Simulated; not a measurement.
# Mg3Si: one candidate of a structure search, part 2 of 2

The task: take a trial cell of Mg3Si to zero force and stress.

DFT PBE, scalar-relativistic, plane waves, PAW. Earlier steps stand in the parts before.

### Step 4. Relaxation on the finer mesh

The end of the coarse run is made exact in the group found at a tolerance of 0.06 Å and reduced to its primitive cell.

The input, input.yaml:

```yaml
crystal:
  lattice:
    - [3.0572475462, 0.0, 0.0]
    - [-1.5286237731, 2.6476540407, 0.0]
    - [0.0, 0.0, 10.0504661511]
  atoms:
    - { symbol: Mg, position: [0.3333333333, 0.6666666667, 0.7301781938] }
    - { symbol: Mg, position: [0.0, 0.0, 0.0] }
    - { symbol: Mg, position: [0.3333333333, 0.6666666667, 0.2698218062] }
    - { symbol: Si, position: [0.0, 0.0, 0.5] }
basis:
  ecutwfc: 420
kpoints:
  mp_grid: { grid: [18, 18, 6] }
hamiltonian:
  xc: pbe
scf:
  occupations: { method: gaussian, width: 0.1 }
output:
  forces: true
  stress: true
  eigenvalues: true
  write_density: true
  write_potential: true
  elf: true
  volumetric_format: npy
relax:
  adjacent_minimum: "off"
  f_tol: 0.01
  max_steps: 80
  cell: { stress_tol: 0.05 }
```

The run is started by

```
dft run input.yaml --threads 1 --pin off --max-ram 2560MiB --backend cpu --events-out ev --progress --plain --runs-dir out
```

Log:

```text
Warning: RAYON_NUM_THREADS=1 ignored (pool sized by the plan → 1); use --threads N
[... 9 set-up lines as earlier in the session ...]
Crystal: 4 atoms, lattice volume = 81.354 Å³
Basis set: ecut = 420 eV, 1569 PW (Γ), exchange–correlation on 48×48×144 points (8 copies of the dense FFT grid, shifted against one another)
Bands: 21, of which v1, the nominal top of the filled ones, is band 17 counted from 1 (16 counted from 0)
[... 1 set-up line as earlier in the session ...]
Space group: P-6m2 (ITA 187), of the structure as read, at distance tolerance 4.3e-5 Å
k-points: 148 of 1944 (time reversal used)
[... 8 set-up lines as earlier in the session ...]
SCF iter   1: F=—  HF=-6406.722505 eV  |F-HF|=—  |Δ(HF+E_count)|=         —  Δρ=1.36e-3  dr2=5.23e-3  ethr=1.77e-3  ⟨swp⟩=5.6  Hψ=14724  notcnv=0
preconditioner: auto → none  [metal: Δε(μ)=0.007 eV  Ē_g=6.145 eV  σ=0.100 eV  W_gap=0.04  n_scr=6 (ndim 8)  ℏωp=13.0 eV  f_vac=0.000  D(μ)=2.10/eV (n_scr^D=6)  sad-step TF]
SCF iter   2: F=—  HF=-6406.721597 eV  |F-HF|=—  |Δ(HF+E_count)|=   9.09e-4  Δρ=9.58e-4  dr2=3.25e-3  ethr=1.54e-5  ⟨swp⟩=1.4  Hψ=4353  notcnv=0
SCF iter   3: F=—  HF=-6406.721524 eV  |F-HF|=—  |Δ(HF+E_count)|=   7.31e-5  Δρ=4.33e-4  dr2=2.30e-3  ethr=9.56e-6  ⟨swp⟩=1.7  Hψ=3366  notcnv=0
SCF iter   4: F=—  HF=-6406.721320 eV  |F-HF|=—  |Δ(HF+E_count)|=   2.04e-4  Δρ=1.84e-4  dr2=8.96e-5  ethr=6.77e-6  ⟨swp⟩=1.5  Hψ=3195  notcnv=0
SCF iter   5: F=—  HF=-6406.721315 eV  |F-HF|=—  |Δ(HF+E_count)|=   4.48e-6  Δρ=4.30e-5  dr2=7.12e-6  ethr=2.63e-7  ⟨swp⟩=1.9  Hψ=4190  notcnv=0
SCF iter   6: F=—  HF=-6406.721315 eV  |F-HF|=—  |Δ(HF+E_count)|=   2.28e-8  Δρ=1.28e-5  dr2=3.51e-7  ethr=2.10e-8  ⟨swp⟩=2.0  Hψ=3717  notcnv=0
SCF iter   7: F=-6406.721315 eV  HF=-6406.721315 eV  |F-HF|=3.65e-8  |Δ(HF+E_count)|=   8.69e-8  Δρ=5.18e-6  dr2=4.30e-8  ethr=2.94e-10  ⟨swp⟩=8.7  Hψ=18579  notcnv=0
SCF 1 converged in 7 iterations: F = -6406.721315 eV  dr2 = 4.30e-8
  Residual-converged pass: ⟨swp⟩=1.0  Hψ=3702  notcnv=0  max |occ|·‖R‖ = 7.1e-9 eV (tolerance 1.0e-8 eV)  dr2=4.30e-8  dr2_onsite=5.12e-9  max |Δocc| = 2.6e-10
relax step   1: F+E_penalty+E_count = -6406.72131510 eV  Δ(F+E_penalty+E_count) = +0.000e0 eV  max|allowed force component| = 7.580e-2 eV/Å  Δτ_max = 0.0000 Å  P = +0.127 GPa  Ω = 81.354 Å³  (7 SCF iters, dr2 threshold 1.00e-7 eV, accepted)
Crystal: 4 atoms, lattice volume = 81.906 Å³
Basis set: ecut = 420 eV, 1581 PW (Γ), exchange–correlation on 48×48×144 points (8 copies of the dense FFT grid, shifted against one another)
[... 2 set-up lines as earlier in the session ...]
iter 1 solved again at ethr=1.92e-4 eV; its pass at ethr=3.10e-3 eV (dr2=6.53e-2 eV) is discarded
SCF iter   1: F=—  HF=-6406.763405 eV  |F-HF|=—  |Δ(HF+E_count)|=         —  Δρ=2.44e-3  dr2=6.53e-2  ethr=1.92e-4  ⟨swp⟩=1.0  Hψ=18730  notcnv=0
preconditioner: auto → Kerker (q_TF=auto, 2.356 Å⁻¹)  [metal: Δε(μ)=0.003 eV  Ē_g=6.128 eV  σ=0.100 eV  W_gap=0.01  n_scr=12 (ndim 8)  ℏωp=13.0 eV  f_vac=0.000  D(μ)=1.93/eV (n_scr^D=6)]
SCF iter   2: F=—  HF=-6406.759108 eV  |F-HF|=—  |Δ(HF+E_count)|=   4.30e-3  Δρ=1.36e-3  dr2=2.13e-2  ethr=1.92e-4  ⟨swp⟩=1.0  Hψ=3108  notcnv=0
SCF iter   3: F=—  HF=-6406.757026 eV  |F-HF|=—  |Δ(HF+E_count)|=   2.08e-3  Δρ=2.54e-4  dr2=3.15e-4  ethr=6.28e-5  ⟨swp⟩=1.5  Hψ=3188  notcnv=0
SCF iter   4: F=—  HF=-6406.756997 eV  |F-HF|=—  |Δ(HF+E_count)|=   2.95e-5  Δρ=7.58e-5  dr2=6.11e-6  ethr=9.25e-7  ⟨swp⟩=1.5  Hψ=3213  notcnv=0
SCF iter   5: F=—  HF=-6406.756995 eV  |F-HF|=—  |Δ(HF+E_count)|=   1.73e-6  Δρ=2.33e-5  dr2=8.35e-7  ethr=1.18e-9  ⟨swp⟩=10.2  Hψ=26210  notcnv=0
SCF iter   6: F=-6406.756995 eV  HF=-6406.756995 eV  |F-HF|=5.74e-9  |Δ(HF+E_count)|=   2.45e-7  Δρ=4.76e-6  dr2=2.33e-8  ethr=1.18e-9  ⟨swp⟩=8.7  Hψ=20228  notcnv=0
SCF 2 converged in 6 iterations: F = -6406.756995 eV  dr2 = 2.33e-8
  Residual-converged pass: ⟨swp⟩=1.0  Hψ=3701  notcnv=0  max |occ|·‖R‖ = 6.8e-9 eV (tolerance 1.0e-8 eV)  dr2=2.33e-8  dr2_onsite=4.00e-10  max |Δocc| = 2.4e-10
relax step   2: F+E_penalty+E_count = -6406.75699468 eV  Δ(F+E_penalty+E_count) = -3.568e-2 eV  max|allowed force component| = 5.500e-2 eV/Å  Δτ_max = 0.0158 Å  P = -0.104 GPa  Ω = 81.906 Å³  energy of the carried Pulay correction = -2.347e-5 eV  (6 SCF iters, dr2 threshold 4.00e-7 eV, accepted)
Crystal: 4 atoms, lattice volume = 81.109 Å³
Basis set: ecut = 420 eV, 1555 PW (Γ), exchange–correlation on 48×48×144 points (8 copies of the dense FFT grid, shifted against one another)
iter 1 solved again at ethr=3.01e-4 eV; its pass at ethr=3.10e-3 eV (dr2=1.02e-1 eV) is discarded
SCF iter   1: F=—  HF=-6406.780779 eV  |F-HF|=—  |Δ(HF+E_count)|=         —  Δρ=3.32e-3  dr2=1.03e-1  ethr=3.01e-4  ⟨swp⟩=1.0  Hψ=17507  notcnv=0
preconditioner: auto → Kerker (q_TF=auto, 2.360 Å⁻¹)  [metal: Δε(μ)=0.015 eV  Ē_g=6.179 eV  σ=0.100 eV  W_gap=0.09  n_scr=12 (ndim 8)  ℏωp=13.0 eV  f_vac=0.000  D(μ)=1.67/eV (n_scr^D=4)]
SCF iter   2: F=—  HF=-6406.773663 eV  |F-HF|=—  |Δ(HF+E_count)|=   7.12e-3  Δρ=1.84e-3  dr2=3.33e-2  ethr=3.01e-4  ⟨swp⟩=1.0  Hψ=3108  notcnv=0
SCF iter   3: F=—  HF=-6406.770236 eV  |F-HF|=—  |Δ(HF+E_count)|=   3.43e-3  Δρ=3.60e-4  dr2=8.98e-4  ethr=9.79e-5  ⟨swp⟩=1.5  Hψ=3203  notcnv=0
SCF iter   4: F=—  HF=-6406.770139 eV  |F-HF|=—  |Δ(HF+E_count)|=   9.75e-5  Δρ=1.22e-4  dr2=2.77e-5  ethr=2.64e-6  ⟨swp⟩=1.7  Hψ=3358  notcnv=0
SCF iter   5: F=—  HF=-6406.770143 eV  |F-HF|=—  |Δ(HF+E_count)|=   4.40e-6  Δρ=2.86e-5  dr2=8.99e-7  ethr=8.14e-8  ⟨swp⟩=2.0  Hψ=3947  notcnv=0
SCF iter   6: F=-6406.770142 eV  HF=-6406.770143 eV  |F-HF|=1.86e-7  |Δ(HF+E_count)|=   3.71e-7  Δρ=7.83e-6  dr2=2.26e-7  ethr=1.18e-9  ⟨swp⟩=9.6  Hψ=24545  notcnv=0
SCF 3 converged in 6 iterations: F = -6406.770142 eV  dr2 = 2.26e-7
relax step   3: F+E_penalty+E_count = -6406.77014237 eV  Δ(F+E_penalty+E_count) = -1.315e-2 eV  max|allowed force component| = 9.835e-2 eV/Å  Δτ_max = 0.0405 Å  P = +0.736 GPa  Ω = 81.109 Å³  energy of the carried Pulay correction = +1.045e-5 eV  (6 SCF iters, dr2 threshold 4.00e-7 eV, accepted)
Crystal: 4 atoms, lattice volume = 82.311 Å³
Basis set: ecut = 420 eV, 1567 PW (Γ), exchange–correlation on 48×48×144 points (8 copies of the dense FFT grid, shifted against one another)
iter 1 solved again at ethr=2.95e-5 eV; its pass at ethr=3.10e-3 eV (dr2=1.00e-2 eV) is discarded
SCF iter   1: F=—  HF=-6406.774127 eV  |F-HF|=—  |Δ(HF+E_count)|=         —  Δρ=1.16e-3  dr2=1.05e-2  ethr=2.95e-5  ⟨swp⟩=1.0  Hψ=17301  notcnv=0
preconditioner: auto → Kerker (q_TF=auto, 2.354 Å⁻¹)  [metal: Δε(μ)=0.002 eV  Ē_g=6.083 eV  σ=0.100 eV  W_gap=0.01  n_scr=12 (ndim 8)  ℏωp=12.9 eV  f_vac=0.000  D(μ)=1.94/eV (n_scr^D=6)]
SCF iter   2: F=—  HF=-6406.773416 eV  |F-HF|=—  |Δ(HF+E_count)|=   7.11e-4  Δρ=6.31e-4  dr2=3.10e-3  ethr=2.95e-5  ⟨swp⟩=1.0  Hψ=3109  notcnv=0
SCF iter   3: F=—  HF=-6406.773142 eV  |F-HF|=—  |Δ(HF+E_count)|=   2.74e-4  Δρ=1.01e-4  dr2=4.16e-5  ethr=9.12e-6  ⟨swp⟩=1.5  Hψ=3206  notcnv=0
SCF iter   4: F=—  HF=-6406.773155 eV  |F-HF|=—  |Δ(HF+E_count)|=   1.28e-5  Δρ=2.56e-5  dr2=9.15e-7  ethr=1.22e-7  ⟨swp⟩=1.7  Hψ=3278  notcnv=0
SCF iter   5: F=-6406.773155 eV  HF=-6406.773155 eV  |F-HF|=4.82e-8  |Δ(HF+E_count)|=   2.06e-7  Δρ=6.34e-6  dr2=5.27e-8  ethr=1.18e-9  ⟨swp⟩=9.2  Hψ=21586  notcnv=0
SCF 4 converged in 5 iterations: F = -6406.773155 eV  dr2 = 5.27e-8
  Residual-converged pass: ⟨swp⟩=1.0  Hψ=3701  notcnv=0  max |occ|·‖R‖ = 7.1e-9 eV (tolerance 1.0e-8 eV)  dr2=5.27e-8  dr2_onsite=1.45e-8  max |Δocc| = 3.4e-10
relax step   4: F+E_penalty+E_count = -6406.77315464 eV  Δ(F+E_penalty+E_count) = -3.012e-3 eV  max|allowed force component| = 5.761e-2 eV/Å  Δτ_max = 0.0331 Å  P = -0.166 GPa  Ω = 82.311 Å³  energy of the carried Pulay correction = -4.056e-5 eV  (5 SCF iters, dr2 threshold 4.00e-7 eV, accepted)
Crystal: 4 atoms, lattice volume = 82.273 Å³
Basis set: ecut = 420 eV, 1591 PW (Γ), exchange–correlation on 48×48×144 points (8 copies of the dense FFT grid, shifted against one another)
iter 1 solved again at ethr=6.22e-6 eV; its pass at ethr=3.10e-3 eV (dr2=2.11e-3 eV) is discarded
SCF iter   1: F=—  HF=-6406.774283 eV  |F-HF|=—  |Δ(HF+E_count)|=         —  Δρ=4.91e-4  dr2=2.07e-3  ethr=6.22e-6  ⟨swp⟩=3.0  Hψ=17427  notcnv=0
preconditioner: auto → Kerker (q_TF=auto, 2.355 Å⁻¹)  [metal: Δε(μ)=0.026 eV  Ē_g=6.095 eV  σ=0.100 eV  W_gap=0.15  n_scr=12 (ndim 8)  ℏωp=12.9 eV  f_vac=0.000  D(μ)=1.60/eV (n_scr^D=4)]
SCF iter   2: F=—  HF=-6406.774156 eV  |F-HF|=—  |Δ(HF+E_count)|=   1.27e-4  Δρ=2.76e-4  dr2=7.13e-4  ethr=6.09e-6  ⟨swp⟩=1.0  Hψ=3112  notcnv=0
SCF iter   3: F=—  HF=-6406.774091 eV  |F-HF|=—  |Δ(HF+E_count)|=   6.46e-5  Δρ=4.77e-5  dr2=1.58e-5  ethr=2.10e-6  ⟨swp⟩=1.6  Hψ=3203  notcnv=0
SCF iter   4: F=—  HF=-6406.774101 eV  |F-HF|=—  |Δ(HF+E_count)|=   1.00e-5  Δρ=1.53e-5  dr2=2.64e-7  ethr=4.64e-8  ⟨swp⟩=1.6  Hψ=3205  notcnv=0
SCF iter   5: F=-6406.774101 eV  HF=-6406.774101 eV  |F-HF|=3.66e-8  |Δ(HF+E_count)|=   1.11e-7  Δρ=5.86e-6  dr2=3.76e-8  ethr=6.10e-10  ⟨swp⟩=8.6  Hψ=19948  notcnv=0
SCF 5 converged in 5 iterations: F = -6406.774101 eV  dr2 = 3.76e-8
relax step   5: F+E_penalty+E_count = -6406.77410129 eV  Δ(F+E_penalty+E_count) = -9.467e-4 eV  max|allowed force component| = 4.771e-3 eV/Å  Δτ_max = 0.0164 Å  P = -0.075 GPa  Ω = 82.273 Å³  energy of the carried Pulay correction = -3.896e-5 eV  (5 SCF iters, dr2 threshold 2.07e-7 eV, accepted)
Crystal: 4 atoms, lattice volume = 82.127 Å³
iter 1 solved again at ethr=1.44e-7 eV; its pass at ethr=3.10e-3 eV (dr2=4.91e-5 eV) is discarded
SCF iter   1: F=—  HF=-6406.774154 eV  |F-HF|=—  |Δ(HF+E_count)|=         —  Δρ=7.63e-5  dr2=5.04e-5  ethr=1.44e-7  ⟨swp⟩=2.1  Hψ=16427  notcnv=0
preconditioner: auto → Kerker (q_TF=auto, 2.355 Å⁻¹)  [metal: Δε(μ)=0.025 eV  Ē_g=6.098 eV  σ=0.100 eV  W_gap=0.14  n_scr=12 (ndim 8)  ℏωp=13.0 eV  f_vac=0.000  D(μ)=1.69/eV (n_scr^D=4)]
SCF iter   2: F=—  HF=-6406.774165 eV  |F-HF|=—  |Δ(HF+E_count)|=   1.07e-5  Δρ=4.49e-5  dr2=1.76e-5  ethr=1.44e-7  ⟨swp⟩=1.0  Hψ=3108  notcnv=0
SCF iter   3: F=—  HF=-6406.774162 eV  |F-HF|=—  |Δ(HF+E_count)|=   2.88e-6  Δρ=9.45e-6  dr2=4.73e-7  ethr=5.17e-8  ⟨swp⟩=1.6  Hψ=3208  notcnv=0
SCF iter   4: F=-6406.774162 eV  HF=-6406.774162 eV  |F-HF|=7.54e-9  |Δ(HF+E_count)|=   8.84e-8  Δρ=2.66e-6  dr2=9.23e-9  ethr=1.02e-10  ⟨swp⟩=6.5  Hψ=17921  notcnv=0
SCF 6 converged in 4 iterations: F = -6406.774162 eV  dr2 = 9.23e-9
relax step   6: F+E_penalty+E_count = -6406.77416204 eV  Δ(F+E_penalty+E_count) = -6.075e-5 eV  max|allowed force component| = 2.635e-5 eV/Å  Δτ_max = 0.0020 Å  P = -0.000 GPa  Ω = 82.127 Å³  energy of the carried Pulay correction = -3.281e-5 eV  (4 SCF iters, dr2 threshold 3.47e-8 eV, accepted)
Basis set: ecut = 420 eV, 1567 PW (Γ), exchange–correlation on 48×48×128 points (8 copies of the dense FFT grid, shifted against one another)
[... 1 set-up line as earlier in the session ...]
iter 1 solved again at ethr=3.87e-8 eV; its pass at ethr=3.10e-3 eV (dr2=1.32e-5 eV) is discarded
SCF iter   1: F=—  HF=-6406.774222 eV  |F-HF|=—  |Δ(HF+E_count)|=         —  Δρ=6.62e-5  dr2=1.13e-7  ethr=3.87e-8  ⟨swp⟩=3.2  Hψ=22077  notcnv=0
preconditioner: auto → Kerker (q_TF=auto, 2.355 Å⁻¹)  [metal: Δε(μ)=0.025 eV  Ē_g=6.098 eV  σ=0.100 eV  W_gap=0.14  n_scr=12 (ndim 8)  ℏωp=13.0 eV  f_vac=0.000  D(μ)=1.68/eV (n_scr^D=4)]
SCF iter   2: F=—  HF=-6406.774221 eV  |F-HF|=—  |Δ(HF+E_count)|=   7.03e-7  Δρ=3.38e-5  dr2=3.30e-8  ethr=3.33e-10  ⟨swp⟩=2.0  Hψ=5656  notcnv=0
SCF iter   3: F=—  HF=-6406.774225 eV  |F-HF|=—  |Δ(HF+E_count)|=   3.42e-6  Δρ=9.09e-7  dr2=6.95e-10  ethr=9.71e-11  ⟨swp⟩=3.0  Hψ=5813  notcnv=0
SCF iter   4: F=—  HF=-6406.774225 eV  |F-HF|=—  |Δ(HF+E_count)|=  6.64e-11  Δρ=4.34e-7  dr2=2.06e-10  ethr=2.04e-12  ⟨swp⟩=2.3  Hψ=5152  notcnv=0
SCF iter   5: F=-6406.774225 eV  HF=-6406.774225 eV  |F-HF|=1.91e-11  |Δ(HF+E_count)|=  2.15e-10  Δρ=1.10e-7  dr2=2.66e-11  ethr=1.00e-12  ⟨swp⟩=4.9  Hψ=13308  notcnv=0
SCF 7 converged in 5 iterations: F = -6406.774225 eV  dr2 = 2.66e-11
relax step   7: F+E_penalty+E_count = -6406.77422470 eV  Δ(F+E_penalty+E_count) = -6.266e-5 eV  max|allowed force component| = 4.972e-5 eV/Å  Δτ_max = 0.0000 Å  P = +0.002 GPa  Ω = 82.127 Å³  stress off target by 3.37e-3 GPa  SCF on the basis re-selected at this cell (its energy is not comparable with the rows above)  (5 SCF iters)
basis re-selected at this cell: Δ(F+E_penalty+E_count) = -6.266e-5 eV, ΔP = +0.002 GPa vs the last step (what re-selecting the basis moved, of the pressure what is left beyond the Pulay correction that the steps carried, after the strain that the cell walked since its last selection, with what the two solves' SCF thresholds leave and, on support functions, any second-order correction that the steps lacked; it is no measure of the basis error at this ecutwfc). The dense FFT grid was sized anew with the basis: this SCF ran on 24×24×64 points, the steps before it on 24×24×72, so part of this shift can come from that change (see relax.cell in the input reference). This SCF's stress stands 3.37e-3 GPa from its target on what of the cell is left free (relax.cell.stress_tol is 5.00e-2 GPa) and its largest allowed force component is 4.97e-5 eV/Å (relax.f_tol is 1.00e-2 eV/Å): within both
SCF converged after 5 iterations
Free energy (F): -6406.774225 eV
Harris-Foulkes:  -6406.774225 eV  (|F-HF|=1.91e-11)
Internal energy: -6406.765820 eV  (E = F + TS)
E sigma→0 (E₀):  -6406.770022 eV
Entropy (-TS):   -0.008405 eV (-2.101 meV/atom)
Fermi energy:    6.638964 eV
--- Per-component energies (eV) ---
  E_band       = -1038.160777
  E_kinetic    = 263.910328
  E_local      = -4990.006528  (includes V_loc(G=0)·N_el)
  E_nonlocal   = 312.708651
  E_hartree    = 1809.233500
  E_xc         = -140.783127
  E_vxc        = -157.124284  (∫ρ·V_xc dr)
  E_paw        = -1389.421295  (= ΣΔE_a)
  E_vpaw       = -86.116024  (= ΣTr[D̂ρ^β])
  E_aug_tail   = -0.000003  (compensation charges beyond the density's cutoff)
  E_ewald      = -2272.407345
  E_smearing   = -0.008405  (= −TS)
  E_closure    = -0.000000  (closes the sum)
  Σ components = -6406.774225   (vs F -6406.774225, Δ=0.00e0)
--- Forces (eV/Å), atoms counted from 1 ---
  atom   1  Mg     0.00000000    -0.00000000     0.00004972
  atom   2  Mg     0.00000000     0.00000000    -0.00000000
  atom   3  Mg    -0.00000000    -0.00000000    -0.00004972
  atom   4  Si     0.00000000    -0.00000000    -0.00000000
  max |Σ_I F_I| component: 6.85e-17 eV/Å
--- Stress (GPa, compression-positive) ---
        0.000715       0.000000      -0.000000
       -0.000000       0.000715       0.000000
       -0.000000       0.000000       0.003370
  P = ⅓ Tr σ = 0.0016 GPa (0.016 kbar)
--- Band table (eV; the first three rows and the last of 148) ---
  k-point 0: bands = ["-69.3976", "-69.3975", "-69.3835", "-36.1503", "-36.1436", "-36.1436", "-36.1434", "-36.1434", "-36.1411", "-36.1264", "-36.1240", "-36.1240", "-3.7590", "0.2892", "0.2940", "4.2797", "5.1767", "11.9437", "12.1549", "12.1549", "12.4983"]
  k-point 1: bands = ["-69.3976", "-69.3975", "-69.3835", "-36.1504", "-36.1436", "-36.1436", "-36.1434", "-36.1434", "-36.1410", "-36.1264", "-36.1240", "-36.1240", "-3.7573", "-0.0601", "0.7647", "3.6666", "5.8715", "10.7913", "12.1550", "12.1550", "13.6932"]
  k-point 2: bands = ["-69.3976", "-69.3975", "-69.3835", "-36.1505", "-36.1436", "-36.1436", "-36.1434", "-36.1434", "-36.1409", "-36.1265", "-36.1240", "-36.1240", "-3.7539", "-0.2779", "1.3438", "2.8372", "6.9437", "9.4720", "12.1551", "12.1551", "15.1091"]
  k-point 147: bands = ["-69.3949", "-69.3949", "-69.3810", "-36.1647", "-36.1637", "-36.1634", "-36.1632", "-36.1477", "-36.1432", "-36.1369", "-36.1328", "-36.1307", "0.9947", "3.4518", "3.7563", "5.1026", "6.2435", "6.3432", "7.9762", "8.0212", "8.5454"]
--- Relaxed structure (6 steps of the walk, 6 accepted, 1 SCFs on fresh bases) ---
  F+E_penalty+E_count = -6406.77422470 eV   max|allowed force component| = 4.972e-5 eV/Å   (the final SCF, on the basis selected at the relaxed cell)
  cell:  # Å, volume = 82.1272 Å³
    - [3.1511474987628927, -1.1595703952503222e-32, 0.0]
    - [-1.5755737493814463, 2.7289737850004574, 0.0]
    - [0.0, 0.0, 9.550337379920576]
  atoms:
    - { symbol: Mg, position: [0.3333333333333333, 0.6666666666666666, 0.7264430730329023] }
    - { symbol: Mg, position: [-1.5407439555097887e-33, -2.7755575615628914e-17, -8.630064764642511e-20] }
    - { symbol: Mg, position: [0.3333333333333333, 0.6666666666666666, 0.27355692696709755] }
    - { symbol: Si, position: [-3.0814879110195774e-33, -2.775557561562892e-17, 0.5] }
```

Wall time 80 s (1 thread of Intel Xeon 6975P-C (Granite Rapids), shared host); peak memory 0.57 GiB.

The steps of the relaxation:

```
step  energy from step 1 (eV/cell)  largest force component (eV/Å)  pressure (GPa)  volume (Å³)
   1                        0.0000                          0.0758            0.13        81.35
   2                       -0.0357                          0.0550           -0.10        81.91
   3                       -0.0488                          0.0983            0.74        81.11
   4                       -0.0518                          0.0576           -0.17        82.31
   5                       -0.0528                          0.0048           -0.08        82.27
   6                       -0.0528                          0.0000            0.00        82.13
   7                       -0.0529                          0.0001            0.00        82.13
```

Step 1 is the start. Step 7 repeats the geometry before it on a plane-wave basis chosen anew for that cell, so its energy need not be comparable with the rows above.

|  | before | after | change |
| --- | --- | --- | --- |
| a (Å) | 3.057 | 3.151 | +3.1 % |
| b (Å) | 3.057 | 3.151 | +3.1 % |
| c (Å) | 10.050 | 9.550 | -5.0 % |
| volume (Å³/atom) | 20.34 | 20.53 | +1.0 % |
| shortest distance (Å) | 2.910 | 2.826 | -2.9 % |
| space group (0.01 Å) | P-6m2 | P-6m2 | same |

Forces and stress were held to the start's 12 operations: a distortion of lower symmetry was not tested.

Density in a lattice plane of the grid's cell (edges 3.15 and 9.55 Å, at 1.000 of the third edge), which holds Mg and Si.

Ten even steps from ' ' (0.04 e/Å³) to '@' (31.42 e/Å³):
```
::              
                
                
                
                
                
                
                
                
                
                
                
                
                
                
                
                
                
::              
@@--          --
```
Columns run along the first of these edges and rows up along the second, over one cell in 8 and 20 even steps from the bottom left corner. Atoms in the plane (fractional): Mg at (0.00, 1.00), Si at (1.00, 0.50).

ELF in the same plane.

Ten even steps from '0' (0.04) to '9' (0.87):
```
43036303
00356530
56665666
66521256
55200025
65300035
88621268
99853589
67863687
84764674
67863687
99853589
88621268
65300035
55200025
66521256
56665666
00356530
43036303
14026204
```
Columns run along the first of these edges and rows up along the second, over one cell in 8 and 20 even steps from the bottom left corner. Atoms in the plane (fractional): Mg at (0.00, 1.00), Si at (1.00, 0.50).

Both are smooth fields of the valence electrons: close to the nuclei they are not physical.

The highest ELF values outside the cores: 0.87 beside Si, off the lines to its neighbours, 1.0 Å from Si; 0.64 between the atoms, 1.7 Å from Mg; 0.57 on the Mg–Mg line, 1.7 Å from Mg.

### Step 5. Changed: symmetry.detect false

The input, input.yaml:

```yaml
crystal:
  lattice:
    - [3.1511474988, 0.0, 0.0]
    - [-1.5755737494, 2.728973785, 0.0]
    - [0.0, 0.0, 9.5503373799]
  atoms:
    - { symbol: Mg, position: [0.3333333333, 0.6666666667, 0.726443073] }
    - { symbol: Mg, position: [0.0, 0.0, 0.0] }
    - { symbol: Mg, position: [0.3333333333, 0.6666666667, 0.273556927] }
    - { symbol: Si, position: [0.0, 0.0, 0.5] }
  symmetry: { detect: false }
basis:
  ecutwfc: 420
kpoints:
  mp_grid: { grid: [18, 18, 6] }
hamiltonian:
  xc: pbe
scf:
  occupations: { method: gaussian, width: 0.1 }
output:
  forces: true
  eigenvalues: true
  stress: true
```

The run is started by

```
dft run input.yaml --threads 1 --pin off --max-ram 2560MiB --backend cpu --events-out ev --progress --plain --runs-dir out
```

Log, cut to the lines that bear on the results:

```text
Warning: RAYON_NUM_THREADS=1 ignored (pool sized by the plan → 1); use --threads N
[...]
[... 4 set-up lines as earlier in the session ...]
[...]
Crystal: 4 atoms, lattice volume = 82.127 Å³
[...]
  atom   1  Mg     0.00000001    -0.00000001     0.00006342
  atom   2  Mg    -0.00000001     0.00000002     0.00000004
  atom   3  Mg    -0.00000000    -0.00000005    -0.00006349
  atom   4  Si    -0.00000001     0.00000003     0.00000003
[...]
--- Stress (GPa, compression-positive) ---
        0.000679      -0.000000      -0.000000
       -0.000000       0.000678      -0.000000
       -0.000000      -0.000000       0.003346
  P = ⅓ Tr σ = 0.0016 GPa (0.016 kbar)
--- Band table (eV; the first three rows and the last of 976) ---
[... band rows left out ...]
[...]
```

Run time: 54 s. Hardware: 1 thread of Intel Xeon 6975P-C (Granite Rapids), shared host; peak memory 1.6 GiB.

| run | ending | energy change | pressure (GPa) | gap (eV) | force (eV/Å) | cycles | time |
| --- | --- | --- | --- | --- | --- | --- | --- |
| step 4 | converged | 0 | 0.0 | 0.00 | 0.00 | - | 80 s |
| variant | converged | 0.0 meV/atom | 0.0 | 0.00 | 0.00 | 6 | 54 s |

The changed use of symmetry doesn't alter the result here (within 0.5 meV/atom).

### Step 6. Results

What follows sums up all 2 parts. Changes of volume or cell count from the first structure of part 1.

| quantity | value |
| --- | --- |
| symmetry at the end (tolerance 0.05 Å) | space group P-6m2 (No. 187) |
| conventional cell | a = 3.151 Å, b = 3.151 Å, c = 9.550 Å, α = 90.00°, β = 90.00°, γ = 120.00° |
| volume | 20.53 Å³/atom |
| energy over the elements | +0.11 eV/atom |
| gap on the mesh | none (metal) |

What this shows: The space group P-6m2 (No. 187) is kept, and the volume per atom shrinks by 6.9 % from the first guess. With a positive formation energy it can't be a ground state. No finished test with a distortion of lower symmetry is shown, so the end may be a saddle point.
